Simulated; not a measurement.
# Mg2NiH4: lattice vibrations and screening

Aim: for Mg2NiH4, find the equilibrium cell, relax to small forces and stress and compute the phonons at Γ and, if it has a gap, its response to an electric field.

Method: DFT LDA, scalar-relativistic, plane waves, PAW.

**Experimental background.**

Q: Which vibrations are seen in the infrared?
A: Transmission dips lie at about 0.08 eV (Ni–H bending), 0.12 eV (Mg–H) and 0.19 eV (Ni–H stretching) at 298 K under 10⁵ Pa H₂. The samples are Pd-capped, slightly hydrogen-deficient films of the monoclinic low-temperature phase with varied Mg–Ni ratio [1].

Q: Does a second film study agree?
A: Yes, within the approximate positions: [NiH₄]⁴⁻ modes absorb around 0.197 eV in a hydrogenated composition-gradient film [2]. Anharmonicity tends to put the measured stretch below a harmonic calculation.

Q: What is the optical gap?
A: The absorption coefficient gives an effective gap of 2 eV at a Mg fraction of 0.67 in the gradient film, where the gap broadly rises with Mg content, interrupted by narrow dark regions with much smaller effective gaps [2]. It is not a fine test of a calculated fundamental gap.

Q: What is the barrier to hydrogen release?
A: Kissinger analysis of calorimetry on additive-free, ball-milled powder gives an apparent activation energy of 76.3 kJ/mol [3]. This describes the overall kinetics, not an elementary step, and may belong partly to the cubic high-temperature phase.

Sources

[1] "Tunable localization in an s-electron Kondo system at room temperature" (2019, arXiv:1902.03209)
[2] "The highly tunable Mg-Ni-H switchable mirror system" (2005, arXiv:cond-mat/0503147)
[3] "Effect of CeH2.73-CeO2 Composites on the Desorption Properties of Mg2NiH4" (2020, doi:10.3389/fchem.2020.00293)

The runs below aren't set against these values.

## (1) The system as given

Symmetry: C2/c, No. 15, monoclinic system. The conventional cell has a = 14.224 Å, b = 6.343 Å, c = 6.420 Å, α = 90.00°, β = 113.33°, γ = 90.00°. Mg (site symmetry 1) has 7 H at 2.06 to 2.32 Å as nearest neighbours. Around Mg (site symmetry 2) lie 6 H at 2.15 to 2.44 Å. Mg (site symmetry 2) is surrounded by 6 H at 2.00 to 2.22 Å. Ni (site symmetry 1) has 4 H at 1.53 to 1.55 Å as nearest neighbours. Around H (site symmetry 1) lie 1 Ni at 1.55 Å and 3 Mg at 2.09 to 2.21 Å. Around H (site symmetry 1) lie 1 Ni at 1.54 Å and 2 Mg at 2.06 to 2.07 Å. Around H (site symmetry 1) lie 1 Ni at 1.54 Å and 3 Mg at 2.00 to 2.22 Å. Around H (site symmetry 1) lie 1 Ni at 1.53 Å and 3 Mg at 2.14 to 2.20 Å.

As a file:

```
Mg Ni H
1.0
     7.11193   -3.17160    0.00000
     7.11193    3.17160    0.00000
    -2.54272    0.00000    5.89466
Mg Ni H
8 4 16
Direct
  0.77606 0.75202 0.08045
  0.24798 0.22394 0.41955
  0.22394 0.24798 0.91955
  0.75202 0.77606 0.58045
  0.97694 0.02306 0.25000
  0.02306 0.97694 0.75000
  0.47443 0.52557 0.25000
  0.52557 0.47443 0.75000
  0.88969 0.35010 0.08192
  0.64990 0.11031 0.41808
  0.11031 0.64990 0.91808
  0.35010 0.88969 0.58192
  0.90060 0.51530 0.30320
  0.48470 0.09940 0.19680
  0.09940 0.48470 0.69680
  0.51530 0.90060 0.80320
  0.82320 0.45425 0.87777
  0.54575 0.17680 0.62223
  0.17680 0.54575 0.12223
  0.45425 0.82320 0.37777
  0.72021 0.30034 0.05250
  0.69966 0.27979 0.44750
  0.27979 0.69966 0.94750
  0.30034 0.72021 0.55250
  0.13505 0.11328 0.07757
  0.88672 0.86495 0.42243
  0.86495 0.88672 0.92243
  0.11328 0.13505 0.57757
```

Source of the structure: the Materials Project (structure only).

## (2) Quick check of gap, pressure and forces

input.yaml

```yaml
crystal:
  lattice:
    - [7.1119271102, -3.17159551, 0.0]
    - [7.1119271102, 3.17159551, 0.0]
    - [-2.5427199775, 0.0, 5.8946578942]
  atoms:
    - { symbol: Mg, position: [0.77605724, 0.7520194, 0.08044942] }
    - { symbol: Mg, position: [0.2479806, 0.22394276, 0.41955058] }
    - { symbol: Mg, position: [0.22394276, 0.2479806, 0.91955058] }
    - { symbol: Mg, position: [0.7520194, 0.77605724, 0.58044942] }
    - { symbol: Mg, position: [0.97694389, 0.02305611, 0.25] }
    - { symbol: Mg, position: [0.02305611, 0.97694389, 0.75] }
    - { symbol: Mg, position: [0.47442948, 0.52557052, 0.25] }
    - { symbol: Mg, position: [0.52557052, 0.47442948, 0.75] }
    - { symbol: Ni, position: [0.88968833, 0.3501016, 0.08192445] }
    - { symbol: Ni, position: [0.6498984, 0.11031167, 0.41807555] }
    - { symbol: Ni, position: [0.11031167, 0.6498984, 0.91807555] }
    - { symbol: Ni, position: [0.3501016, 0.88968833, 0.58192445] }
    - { symbol: H, position: [0.90059622, 0.5152957, 0.30320256] }
    - { symbol: H, position: [0.4847043, 0.09940378, 0.19679744] }
    - { symbol: H, position: [0.09940378, 0.4847043, 0.69679744] }
    - { symbol: H, position: [0.5152957, 0.90059622, 0.80320256] }
    - { symbol: H, position: [0.82320036, 0.45425282, 0.87777267] }
    - { symbol: H, position: [0.54574718, 0.17679964, 0.62222733] }
    - { symbol: H, position: [0.17679964, 0.54574718, 0.12222733] }
    - { symbol: H, position: [0.45425282, 0.82320036, 0.37777267] }
    - { symbol: H, position: [0.72021066, 0.30034348, 0.05250394] }
    - { symbol: H, position: [0.69965652, 0.27978934, 0.44749606] }
    - { symbol: H, position: [0.27978934, 0.69965652, 0.94749606] }
    - { symbol: H, position: [0.30034348, 0.72021066, 0.55250394] }
    - { symbol: H, position: [0.13505219, 0.11327732, 0.07756646] }
    - { symbol: H, position: [0.88672268, 0.86494781, 0.42243354] }
    - { symbol: H, position: [0.86494781, 0.88672268, 0.92243354] }
    - { symbol: H, position: [0.11327732, 0.13505219, 0.57756646] }
basis:
  ecutwfc: 420
kpoints:
  mp_grid: { grid: [4, 4, 4] }
hamiltonian:
  xc: lda
scf:
  occupations: { method: gaussian, width: 0.1 }
output:
  forces: true
  stress: true
  eigenvalues: true
```

Run with:

```
dft run input.yaml --threads 8 --pin off --max-ram 22528MiB --backend cpu --events-out ev --progress --plain --runs-dir out
```

What it wrote (excerpt; [...] marks lines left out):

```text
Warning: RAYON_NUM_THREADS=8 ignored (pool sized by the plan → 8); use --threads N
[...]
Pseudopotentials: kind: paw
Pseudopotential: Mg, paw, valence charge 10, recommended cutoff 420 eV (normal), Mg.paw
Pseudopotential: Ni, paw, valence charge 18, recommended cutoff 420 eV (normal), Ni.paw
Pseudopotential: H, paw, valence charge 1, recommended cutoff 420 eV (normal), H.paw
Functional definition: SPW92
[...]
Crystal: 28 atoms, lattice volume = 265.922 Å³
Basis set: ecut = 420 eV, 5193 PW (Γ)
Bands: 112, of which v1, the nominal top of the filled ones, is band 84 counted from 1 (83 counted from 0)
Symmetry: 4 space group operations
Space group: C2/c (ITA 15), of the structure as read, at distance tolerance 6.4e-5 Å
[...]
E sigma→0 (E₀):  -38565.158556 eV
Fermi energy:    7.280610 eV
[...]
--- Forces (eV/Å), atoms counted from 1 ---
  atom   1  Mg     0.00755874    -0.05859606     0.01596072
  atom   2  Mg    -0.00755874    -0.05859606    -0.01596072
  atom   3  Mg    -0.00755874     0.05859606    -0.01596072
  atom   4  Mg     0.00755874     0.05859606     0.01596072
  atom   5  Mg    -0.00000000    -0.03561561     0.00000000
  atom   6  Mg     0.00000000     0.03561561    -0.00000000
  atom   7  Mg     0.00000000     0.01772000    -0.00000000
  atom   8  Mg    -0.00000000    -0.01772000     0.00000000
[...]
--- Stress (GPa, compression-positive) ---
       -2.548019       0.000000      -0.086596
        0.000000      -2.273678       0.000000
       -0.086596       0.000000      -2.160742
  P = ⅓ Tr σ = -2.3275 GPa (-23.275 kbar)
--- Band table (eV; the first three rows and the last of 24) ---
[...]
```

It took 11 s on 8 threads of Intel Xeon Platinum 8259CL at 2.50GHz (Skylake/Cascade Lake), shared host; peak memory 1.7 GiB.

From the probe: pressure -2.3 GPa, largest force 0.06 eV/Å, gap on this mesh 1.61 eV. By this gap the next run takes a mesh of 6×6×6 and a smearing of 0.02 eV.

[end of part 1 of 4]
